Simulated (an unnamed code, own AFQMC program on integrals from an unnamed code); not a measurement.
# NbSiH3 (singlet): quantum Monte Carlo beside coupled cluster at distance Si2–H3 = 1.693 Å, def2-SVP

Aim: compute NbSiH3 (singlet) with auxiliary-field quantum Monte Carlo on the same integrals as coupled cluster, and set the energies side by side.

The runs use the unnamed code, Gaussian basis, and an in-house AFQMC program on its integrals; all values are calculated; def2-SVP, frozen cores.

Plan: PBE (unrestricted); CCSD(T) on RHF; r2SCAN (unrestricted); CCSDT(Q) on RHF; PBE0 (unrestricted); B3LYP (unrestricted); wB97M-V (unrestricted); B2PLYP (unrestricted); Phaseless AFQMC, CISD trial on RHF; UHF; CCSDT(Q) on UHF; Phaseless AFQMC, CISD trial on UHF.

5 further runs of the same task are left out: 3 for a known fault of the program, 2 that didn't finish.

## (1) The system

The geometry derives from a PBE0/def2-TZVP stationary point (not a proven minimum). One bond is set to the value named and the two fragments are kept rigid. No spin-orbit coupling is included. Elements past krypton take def2 core potentials.

5 atoms, charge 0, spin multiplicity 1.

Atoms are counted from 1 here; the program's logs count them from 0.

Bond lengths: Nb1–Si2 2.308 Å, Nb1–H4 1.866 Å, Si2–H3 1.693 Å, Si2–H4 1.679 Å, Si2–H5 1.505 Å. Angles: Si2–Nb1–H4 45.9°, Nb1–Si2–H3 128.2°, Nb1–Si2–H4 53.0°, Nb1–Si2–H5 128.2°, H3–Si2–H4 107.1°, H3–Si2–H5 102.4°, H4–Si2–H5 107.1°, Nb1–H4–Si2 81.0°.

Geometry (Å):

```tsv
atom	x (Å)	y (Å)	z (Å)
Nb1	0.0001	-0.0012	0.5869
Si2	-0.0532	-0.0012	-1.7201
H3	0.0884	1.3185	-2.7711
H4	1.3108	-0.0012	-0.7415
H5	0.0726	-1.1740	-2.6541
```

## (2) PBE (unrestricted)

File in.yaml:

```yaml
crystal:
  periodic: [false, false, false]
  atoms:
    - {symbol: Nb, position_ang: [0.000101, -0.001194, 0.586891]}
    - {symbol: Si, position_ang: [-0.053154, -0.001194, -1.720111]}
    - {symbol: H, position_ang: [0.088354, 1.318521, -2.771100]}
    - {symbol: H, position_ang: [1.310813, -0.001194, -0.741497]}
    - {symbol: H, position_ang: [0.072606, -1.174039, -2.654137]}
basis:
  gaussian: {orbitals: def2-SVP}
magnetization: {spin_polarized: true, initial_magnetization: 0}
hamiltonian: {xc: {name: PBE}}
output: {orbitals: {seedname: orbitals}}
```

Run with:

```console
$ dft run in.yaml --threads 1 --pin off --events-out ev --progress --plain --max-ram 5120MiB --backend cpu
```

What it wrote:

```text
Functional definition: PBE
  name "PBE"
  cite "Perdew, Burke & Ernzerhof, Phys. Rev. Lett. 77, 3865 (1996) doi:10.1103/PhysRevLett.77.3865"
  parent pbe
  parameter kappa = 0.804
  parameter beta = 0.06672455060314922
  exchange = pbe_x(kappa = kappa, mu = beta*pi^2/3)
  correlation = pbe_c(beta = beta)
647 factors; their error is unknown
mean field evaluation 1: about -9460.3667 eV, gradient 2.4e1 eV
mean field evaluation 2: about -9426.8001 eV, gradient 6.1e1 eV
mean field evaluation 4: about -9463.2059 eV, gradient 1.6e1 eV
mean field evaluation 8: about -9464.8889 eV, gradient 2.1e0 eV
mean field evaluation 16: about -9464.9511 eV, gradient 1.2e-1 eV
mean field evaluation 32: about -9465.6603 eV, gradient 1.2e-3 eV
mean field evaluation 64: about -9463.7874 eV, gradient 5.8e0 eV
mean field evaluation 96: about -9465.0574 eV, gradient 1.5e0 eV
mean field evaluation 128: about -9465.6444 eV, gradient 2.0e-5 eV
mean field -9465.66029856 eV, -347.8565999169 hartree, gradient 6.8e-6 eV, S^2 1.662902; 10 other end points of the search recorded, 0 dependent functions left out
reference -9465.66034116 eV, -347.8566014827 hartree; 15, 15 occupied and 49, 49 virtual orbitals, 647 factors
Total energy: -9465.66034116 eV, -347.8566014827 hartree
```

It took 14 s on 1 thread of AMD EPYC 7R13 (Zen 3), shared host; peak memory 1.6 GiB.

From the report: ⟨S²⟩ of the determinant 1.663 (pure singlet: 0.00). The determinant is far from a pure spin state, so its energy mixes those of several spin states (harmless only where they are near-degenerate, as at dissociation).

## (3) CCSD(T) on RHF

in.yaml, as its differences from that of step 2:

```diff
@@ -10,4 +10,3 @@
   gaussian: {orbitals: def2-SVP}
-magnetization: {spin_polarized: true, initial_magnetization: 0}
-hamiltonian: {xc: {name: PBE}}
-output: {orbitals: {seedname: orbitals}}
+magnetization: {spin_polarized: false}
+correlation: {method: ccsd_t, electrons: outside_noble_gas, hamiltonian_folder: ham}
```

Run with:

```console
$ dft run in.yaml --threads 1 --pin off --events-out ev --progress --plain --max-ram 15360MiB --backend cuda --devices 0, --max-vram 18GiB
```

What it wrote, shortened:

```text
Functional definition: HF
  name "HF"
  cite "Fock, Z. Phys. 61, 126 (1930) doi:10.1007/BF01340294"
  parent pbe
[...]
652 factors; integrals over basis functions are off by at most 1.2e-3 eV
[...]
mean field -9435.75034760 eV, -346.7574294928 hartree, gradient 1.6e-6 eV, S^2 0.000000; 18 other end points of the search recorded, 0 dependent functions left out; unrestricted orbitals would lower it
determinant -9435.75034760 eV, -346.7574294928 hartree, with singles and doubles -9442.61885924 eV, -347.0098426402 hartree
determinant -9435.30393634 eV, -346.7410241820 hartree, with singles and doubles -9442.04929999 eV, -346.9889117237 hartree
determinant -9435.11423824 eV, -346.7340529053 hartree, with singles and doubles -9441.78766917 eV, -346.9792969684 hartree
determinant -9434.72357085 eV, -346.7196961434 hartree, with singles and doubles -9441.44368390 eV, -346.9666557431 hartree
determinant -9433.02925795 eV, -346.6574312930 hartree, with singles and doubles -9439.64258127 eV, -346.9004664422 hartree
determinant -9432.68361003 eV, -346.6447289660 hartree, with singles and doubles -9440.14374189 eV, -346.9188837552 hartree
[...]
unrestricted determinant -9436.86894013 eV, -346.7985370103 hartree, S^2 1.7884
9 core orbitals not correlated: weight in the atoms' cores, before any rotation towards them, 0.998 or more for the frozen orbitals, at most 0.001 for the correlated occupied ones
reference -9435.75034760 eV, -346.7574294928 hartree; 6, 6 occupied and 49, 49 virtual orbitals, 652 factors
second order -5.78526963 eV of doubles, -0.00000000 eV of singles
cycle   1  -6.87440565 eV  change   -5.9e-3 eV  update   1.5e-2
[...]
cycle  23  -6.92084089 eV  change    2.8e-6 eV  update   1.2e-5
perturbative correction -0.40376652 eV, -0.0148381459 hartree
Total energy: -9443.07495500 eV, -347.0266038502 hartree
```

It took 22 s on 1 × NVIDIA H100 80GB HBM3 with 1 thread of AMD EPYC 7R13 (Zen 3), shared host; peak host memory 1.6 GiB.

From the report: correlation -7.3246 eV; T1 0.085; largest double amplitude 0.14.

This run also writes the integrals to the folder ham.

## (4) r2SCAN (unrestricted)

in.yaml, as its differences from that of step 3:

```diff
@@ -10,3 +10,3 @@
   gaussian: {orbitals: def2-SVP}
-magnetization: {spin_polarized: false}
-correlation: {method: ccsd_t, electrons: outside_noble_gas, hamiltonian_folder: ham}
+magnetization: {spin_polarized: true, initial_magnetization: 0}
+hamiltonian: {xc: {name: r2SCAN}}
```

Run with:

```console
$ dft run in.yaml --threads 1 --pin off --events-out ev --progress --plain --max-ram 5120MiB --backend cpu
```

What it wrote, shortened:

```text
Functional definition: r2SCAN
  name "r2SCAN"
  cite "Furness, Kaplan, Ning, Perdew & Sun, J. Phys. Chem. Lett. 11, 8208 (2020) doi:10.1021/acs.jpclett.0c02405"
  cite "Furness, Kaplan, Ning, Perdew & Sun, J. Phys. Chem. Lett. 11, 9248 (2020) doi:10.1021/acs.jpclett.0c03077"
  parent r2scan
[...]
647 factors; their error is unknown
[...]
mean field -9469.40052961 eV, -347.9940508730 hartree, gradient 3.1e-6 eV, S^2 1.780399; 13 other end points of the search recorded, 0 dependent functions left out
reference -9469.40055341 eV, -347.9940517475 hartree; 15, 15 occupied and 49, 49 virtual orbitals, 647 factors
Total energy: -9469.40055341 eV, -347.9940517475 hartree
```

Run time: 28 s. Hardware: 1 thread of AMD EPYC 7R13 (Zen 3), shared host; peak memory 1.6 GiB.

From the report: ⟨S²⟩ of the determinant 1.780 (pure singlet: 0.00). The determinant is far from a pure spin state, so its energy mixes those of several spin states (harmless only where they are near-degenerate, as at dissociation).

## (5) CCSDT(Q) on RHF

in.yaml, as its differences from that of step 4:

```diff
@@ -10,3 +10,3 @@
   gaussian: {orbitals: def2-SVP}
-magnetization: {spin_polarized: true, initial_magnetization: 0}
-hamiltonian: {xc: {name: r2SCAN}}
+magnetization: {spin_polarized: false}
+correlation: {method: ccsdt_q, electrons: outside_noble_gas}
```

Run with:

```console
$ dft run in.yaml --threads 1 --pin off --events-out ev --progress --plain --max-ram 15360MiB --backend cuda --devices 0, --max-vram 18GiB
```

What it wrote, shortened:

```text
Functional definition: HF
  name "HF"
  cite "Fock, Z. Phys. 61, 126 (1930) doi:10.1007/BF01340294"
  parent pbe
[...]
1117 factors; integrals over basis functions are off by at most 1.8e-7 eV
[...]
mean field -9435.75037902 eV, -346.7574306476 hartree, gradient 2.9e-6 eV, S^2 0.000000; 18 other end points of the search recorded, 0 dependent functions left out; unrestricted orbitals would lower it
determinant -9435.75037902 eV, -346.7574306476 hartree, with singles and doubles -9442.61887637 eV, -347.0098432695 hartree
determinant -9435.30396189 eV, -346.7410251208 hartree, with singles and doubles -9442.04931938 eV, -346.9889124362 hartree
determinant -9435.11426562 eV, -346.7340539114 hartree, with singles and doubles -9441.78769043 eV, -346.9792977497 hartree
determinant -9434.72360768 eV, -346.7196974968 hartree, with singles and doubles -9441.44371088 eV, -346.9666567345 hartree
determinant -9433.02928809 eV, -346.6574324005 hartree, with singles and doubles -9439.64261545 eV, -346.9004676982 hartree
determinant -9432.68364004 eV, -346.6447300690 hartree, with singles and doubles -9440.14376261 eV, -346.9188845167 hartree
[...]
unrestricted determinant -9436.86897245 eV, -346.7985381981 hartree, S^2 1.7884
9 core orbitals not correlated: weight in the atoms' cores, before any rotation towards them, 0.998 or more for the frozen orbitals, at most 0.001 for the correlated occupied ones
reference -9435.75037902 eV, -346.7574306476 hartree; 6, 6 occupied and 49, 49 virtual orbitals, 1117 factors
second order -5.78529113 eV of doubles, -0.00000000 eV of singles
cycle   1  -6.32488969 eV  change   -5.4e-1 eV  update   1.3e-1
[...]
cycle  51  -7.41633664 eV  change   -6.9e-7 eV  update   6.2e-7
perturbative correction -0.07503225 eV, -0.0027573843 hartree
Total energy: -9443.24174791 eV, -347.0327333764 hartree
```

It took 34 s on 1 × NVIDIA H100 80GB HBM3 with 1 thread of AMD EPYC 7R13 (Zen 3), shared host; peak host memory 1.6 GiB.

From the report: correlation -7.4914 eV; T1 0.104; largest double amplitude 0.22.

## (6) PBE0 (unrestricted)

in.yaml, as its differences from that of step 5:

```diff
@@ -10,3 +10,4 @@
   gaussian: {orbitals: def2-SVP}
-magnetization: {spin_polarized: false}
-correlation: {method: ccsdt_q, electrons: outside_noble_gas}
+magnetization: {spin_polarized: true, initial_magnetization: 0}
+hamiltonian: {xc: {name: PBE0}}
+output: {orbitals: {seedname: orbitals}}
```

Run with:

```console
$ dft run in.yaml --threads 1 --pin off --events-out ev --progress --plain --max-ram 5120MiB --backend cpu
```

What it wrote, shortened:

```text
Functional definition: PBE0
  name "PBE0"
  cite "Adamo & Barone, J. Chem. Phys. 110, 6158 (1999) doi:10.1063/1.478522"
  cite "Perdew, Burke & Ernzerhof, Phys. Rev. Lett. 77, 3865 (1996) doi:10.1103/PhysRevLett.77.3865"
  parent pbe
[...]
652 factors; integrals over basis functions are off by at most 1.2e-3 eV
[...]
mean field -9465.61451423 eV, -347.8549173741 hartree, gradient 5.8e-6 eV, S^2 1.685231; 13 other end points of the search recorded, 0 dependent functions left out
reference -9465.61454602 eV, -347.8549185422 hartree; 15, 15 occupied and 49, 49 virtual orbitals, 652 factors
Total energy: -9465.61454602 eV, -347.8549185422 hartree
```

Wall time 21 s (1 thread of AMD EPYC 7R13 (Zen 3), shared host); peak memory 1.6 GiB.

From the report: ⟨S²⟩ of the determinant 1.685 (pure singlet: 0.00). The determinant is far from a pure spin state, so its energy mixes those of several spin states (harmless only where they are near-degenerate, as at dissociation).

## (7) B3LYP (unrestricted)

in.yaml, as its differences from that of step 6:

```diff
@@ -11,3 +11,2 @@
 magnetization: {spin_polarized: true, initial_magnetization: 0}
-hamiltonian: {xc: {name: PBE0}}
-output: {orbitals: {seedname: orbitals}}
+hamiltonian: {xc: {name: B3LYP}}
```

Launched as before.

What it wrote, shortened:

```text
Functional definition: B3LYP
  name "B3LYP"
  cite "Stephens, Devlin, Chabalowski & Frisch, J. Phys. Chem. 98, 11623 (1994) doi:10.1021/j100096a001"
  cite "Becke, Phys. Rev. A 38, 3098 (1988) doi:10.1103/PhysRevA.38.3098"
  cite "Lee, Yang & Parr, Phys. Rev. B 37, 785 (1988) doi:10.1103/PhysRevB.37.785"
  cite "Vosko, Wilk & Nusair, Can. J. Phys. 58, 1200 (1980) doi:10.1139/p80-159"
[...]
652 factors; integrals over basis functions are off by at most 1.2e-3 eV
[...]
mean field -9470.47163322 eV, -348.0334132045 hartree, gradient 7.0e-6 eV, S^2 1.616041; 13 other end points of the search recorded, 0 dependent functions left out
reference -9470.47186537 eV, -348.0334217358 hartree; 15, 15 occupied and 49, 49 virtual orbitals, 652 factors
Total energy: -9470.47186537 eV, -348.0334217358 hartree
```

Run time: 21 s. Hardware: 1 thread of AMD EPYC 7R13 (Zen 3), shared host; peak memory 1.6 GiB.

From the report: ⟨S²⟩ of the determinant 1.616 (pure singlet: 0.00). The determinant is far from a pure spin state, so its energy mixes those of several spin states (harmless only where they are near-degenerate, as at dissociation).

## (8) wB97M-V (unrestricted)

in.yaml, as its differences from that of step 7:

```diff
@@ -11,2 +11,3 @@
 magnetization: {spin_polarized: true, initial_magnetization: 0}
-hamiltonian: {xc: {name: B3LYP}}
+hamiltonian: {xc: {name: wB97M-V}}
+output: {orbitals: {seedname: orbitals}}
```

The command is unchanged.

What it wrote, shortened:

```text
Functional definition: wB97M-V
  name "wB97M-V"
  cite "Mardirossian & Head-Gordon, J. Chem. Phys. 144, 214110 (2016) doi:10.1063/1.4952647"
  cite "Becke, J. Chem. Phys. 107, 8554 (1997) doi:10.1063/1.475007"
  cite "Vydrov & Van Voorhis, J. Chem. Phys. 133, 244103 (2010) doi:10.1063/1.3521275"
  # Of w^i u^j: cxij and so on, Table III.
[...]
  gx(w, u) = 1 - cx + cx01*u + cx10*w
  gss(w, u) = css00 + css04*u^4 + css10*w + css20*w^2 + css43*w^4*u^3
  gos(w, u) = cos00 + cos10*w + (cos20 + cos21*u)*w^2 + (cos60 + cos61*u)*w^6
[...]
      + integral(e_c_pw_mod_opposite_spin*gos(b97_w_opposite, b97_u_opposite)) + vv10(b, c)
652 factors; integrals over basis functions are off by at most 1.2e-3 eV
217 factors; integrals over basis functions are off by at most 1.6e-5 eV
[...]
mean field -9465.74166306 eV, -347.8595900072 hartree, gradient 8.7e-6 eV, S^2 1.384895; 13 other end points of the search recorded, 0 dependent functions left out
reference -9465.74171153 eV, -347.8595917885 hartree; 15, 15 occupied and 49, 49 virtual orbitals, 652 factors
Total energy: -9465.74171153 eV, -347.8595917885 hartree
```

It took 81 s on 1 thread of AMD EPYC 7R13 (Zen 3), shared host; peak memory 1.6 GiB.

From the report: ⟨S²⟩ of the determinant 1.385 (pure singlet: 0.00). The determinant is far from a pure spin state, so its energy mixes those of several spin states (harmless only where they are near-degenerate, as at dissociation).

## (9) B2PLYP (unrestricted)

in.yaml, as its differences from that of step 8:

```diff
@@ -11,3 +11,3 @@
 magnetization: {spin_polarized: true, initial_magnetization: 0}
-hamiltonian: {xc: {name: wB97M-V}}
-output: {orbitals: {seedname: orbitals}}
+hamiltonian: {xc: {name: B2PLYP}}
+correlation: {electrons: outside_noble_gas}
```

Launched as before.

What it wrote, shortened:

```text
Functional definition: B2PLYP
  name "B2PLYP"
  cite "Grimme, J. Chem. Phys. 124, 034108 (2006) doi:10.1063/1.2148954"
  cite "Becke, Phys. Rev. A 38, 3098 (1988) doi:10.1103/PhysRevA.38.3098"
  cite "Lee, Yang & Parr, Phys. Rev. B 37, 785 (1988) doi:10.1103/PhysRevB.37.785"
[...]
652 factors; integrals over basis functions are off by at most 1.2e-3 eV
[...]
mean field -9458.69252882 eV, -347.6005391021 hartree, gradient 2.9e-6 eV, S^2 1.679794; 13 other end points of the search recorded, 0 dependent functions left out
9 core orbitals not correlated: weight in the atoms' cores, before any rotation towards them, 0.999 or more for the frozen orbitals, at most 0.001 for the correlated occupied ones
reference -9458.69267496 eV, -347.6005444725 hartree; 6, 6 occupied and 49, 49 virtual orbitals, 652 factors
second order -7.10813134 eV of doubles, -0.00000000 eV of singles
Total energy: -9460.61187042 eV, -347.6710736048 hartree
```

It took 24 s on 1 thread of AMD EPYC 7R13 (Zen 3), shared host; peak memory 1.6 GiB.

From the report: ⟨S²⟩ of the determinant 1.680 (pure singlet: 0.00). The determinant is far from a pure spin state, so its energy mixes those of several spin states (harmless only where they are near-degenerate, as at dissociation).

## (10) Phaseless AFQMC, CISD trial on RHF

It reads the integrals that the CCSD(T) run on this determinant wrote.

Run with:

```console
$ afqmc ham --method phaseless --trial cisd --walkers 4000 --populations 20 --least-time 60 --time-step 0.005 --steps-per-block 50 --equilibration-blocks 40 --max-blocks 4000 --target-error 0.00021 --factor-cut 1e-05 --seed 887 --release-times 0.24,0.6,1.2,2,3,4.2 --release-step 0.04 --release-every 3 --taylor-order 6
```

What it wrote:

```text
orbitals 55  electrons 6 6  factors 470 of 652
reference energy -346.75742949 Eh
CCSD correlation -0.25433612 Eh in 33 cycles, weight of the determinant in the CISD state 0.6922
energy of the start -347.011767 Eh
 block  time / (1/Eh)  mean weight  energy / Eh
     1     0.250  0.9998  -347.006654
     2     0.500  1.0002  -347.007653
     3     0.750  0.9997  -347.010016
     4     1.000  0.9998  -347.012336
     5     1.250  1.0001  -347.014668
     6     1.500  1.0000  -347.016293
     7     1.750  1.0000  -347.017452
     8     2.000  0.9998  -347.018642
     9     2.250  1.0000  -347.019275
    10     2.500  1.0000  -347.020342
    13     3.250  0.9998  -347.021452
    16     4.000  1.0003  -347.022966
    19     4.750  1.0002  -347.025728
    22     5.500  1.0001  -347.025538
    25     6.250  1.0000  -347.025413
    28     7.000  0.9996  -347.026203
    31     7.750  1.0000  -347.024540
    34     8.500  1.0001  -347.026538
    37     9.250  1.0000  -347.027242
    40    10.000  1.0000  -347.026814
    43    10.750  0.9999  -347.027514
    46    11.500  0.9999  -347.027101
    49    12.250  0.9997  -347.028150
    52    13.000  1.0001  -347.026598
    55    13.750  0.9997  -347.028196
    58    14.500  0.9990  -347.026748
    61    15.250  0.9997  -347.027704
    64    16.000  1.0000  -347.027137
    67    16.750  1.0001  -347.029735
    70    17.500  1.0001  -347.027000
    73    18.250  0.9999  -347.028894
    76    19.000  1.0003  -347.029956
    79    19.750  0.9997  -347.029903
    82    20.500  1.0000  -347.029573
    85    21.250  1.0002  -347.030048
    88    22.000  0.9998  -347.028788
    91    22.750  0.9997  -347.028825
    94    23.500  1.0000  -347.027384
    97    24.250  1.0001  -347.029050
   100    25.000  1.0002  -347.027242
   103    25.750  0.9997  -347.028994
   106    26.500  1.0001  -347.027766
   109    27.250  1.0003  -347.027669
   112    28.000  0.9999  -347.028657
   115    28.750  1.0001  -347.028680
   118    29.500  1.0003  -347.028339
   121    30.250  1.0001  -347.026580
   124    31.000  1.0002  -347.026261
   127    31.750  1.0001  -347.027687
   130    32.500  0.9997  -347.026954
   133    33.250  1.0000  -347.027659
   136    34.000  1.0000  -347.028433
   139    34.750  1.0000  -347.029111
   142    35.500  0.9999  -347.029517
   145    36.250  0.9997  -347.028482
   148    37.000  1.0001  -347.028351
error from the spread of 20 populations
released: time / (1/Eh)  energy / Eh  error  mean overlap
  0.24  -347.028569  0.000253  1.0001
  0.60  -347.029158  0.000261  0.9994
  1.20  -347.030312  0.000726  0.9968
  2.00  -347.030785  0.000494  0.9885
  3.00  -347.031060  0.000788  0.9863
  4.20  -347.029354  0.001332  1.0002
energy -347.028181 +/- 0.000250 Eh
```

Energy -9443.1179 ± 0.0068 eV. Caveats: constraint bias not in the error.

## (11) UHF

in.yaml, as its differences from that of step 9:

```diff
@@ -11,3 +11,3 @@
 magnetization: {spin_polarized: true, initial_magnetization: 0}
-hamiltonian: {xc: {name: B2PLYP}}
-correlation: {electrons: outside_noble_gas}
+hamiltonian: {xc: hf}
+output: {orbitals: {seedname: orbitals}}
```

Run with:

```console
$ dft run in.yaml --threads 1 --pin off --events-out ev --progress --plain --max-ram 15360MiB --backend cuda --devices 0, --max-vram 18GiB
```

What it wrote, shortened:

```text
Functional definition: HF
  name "HF"
  cite "Fock, Z. Phys. 61, 126 (1930) doi:10.1007/BF01340294"
  parent pbe
[...]
652 factors; integrals over basis functions are off by at most 1.2e-3 eV
[...]
mean field -9436.86894013 eV, -346.7985370103 hartree, gradient 6.6e-6 eV, S^2 1.788373; 10 other end points of the search recorded, 0 dependent functions left out
reference -9436.86894013 eV, -346.7985370103 hartree; 15, 15 occupied and 49, 49 virtual orbitals, 652 factors
Total energy: -9436.86894013 eV, -346.7985370103 hartree
```

Wall time 23 s (1 × NVIDIA H100 80GB HBM3 with 1 thread of AMD EPYC 7R13 (Zen 3), shared host); peak host memory 1.6 GiB.

From the report: ⟨S²⟩ of the determinant 1.788 (pure singlet: 0.00). The determinant is far from a pure spin state, so its energy mixes those of several spin states (harmless only where they are near-degenerate, as at dissociation).

[end of part 1 of 2]
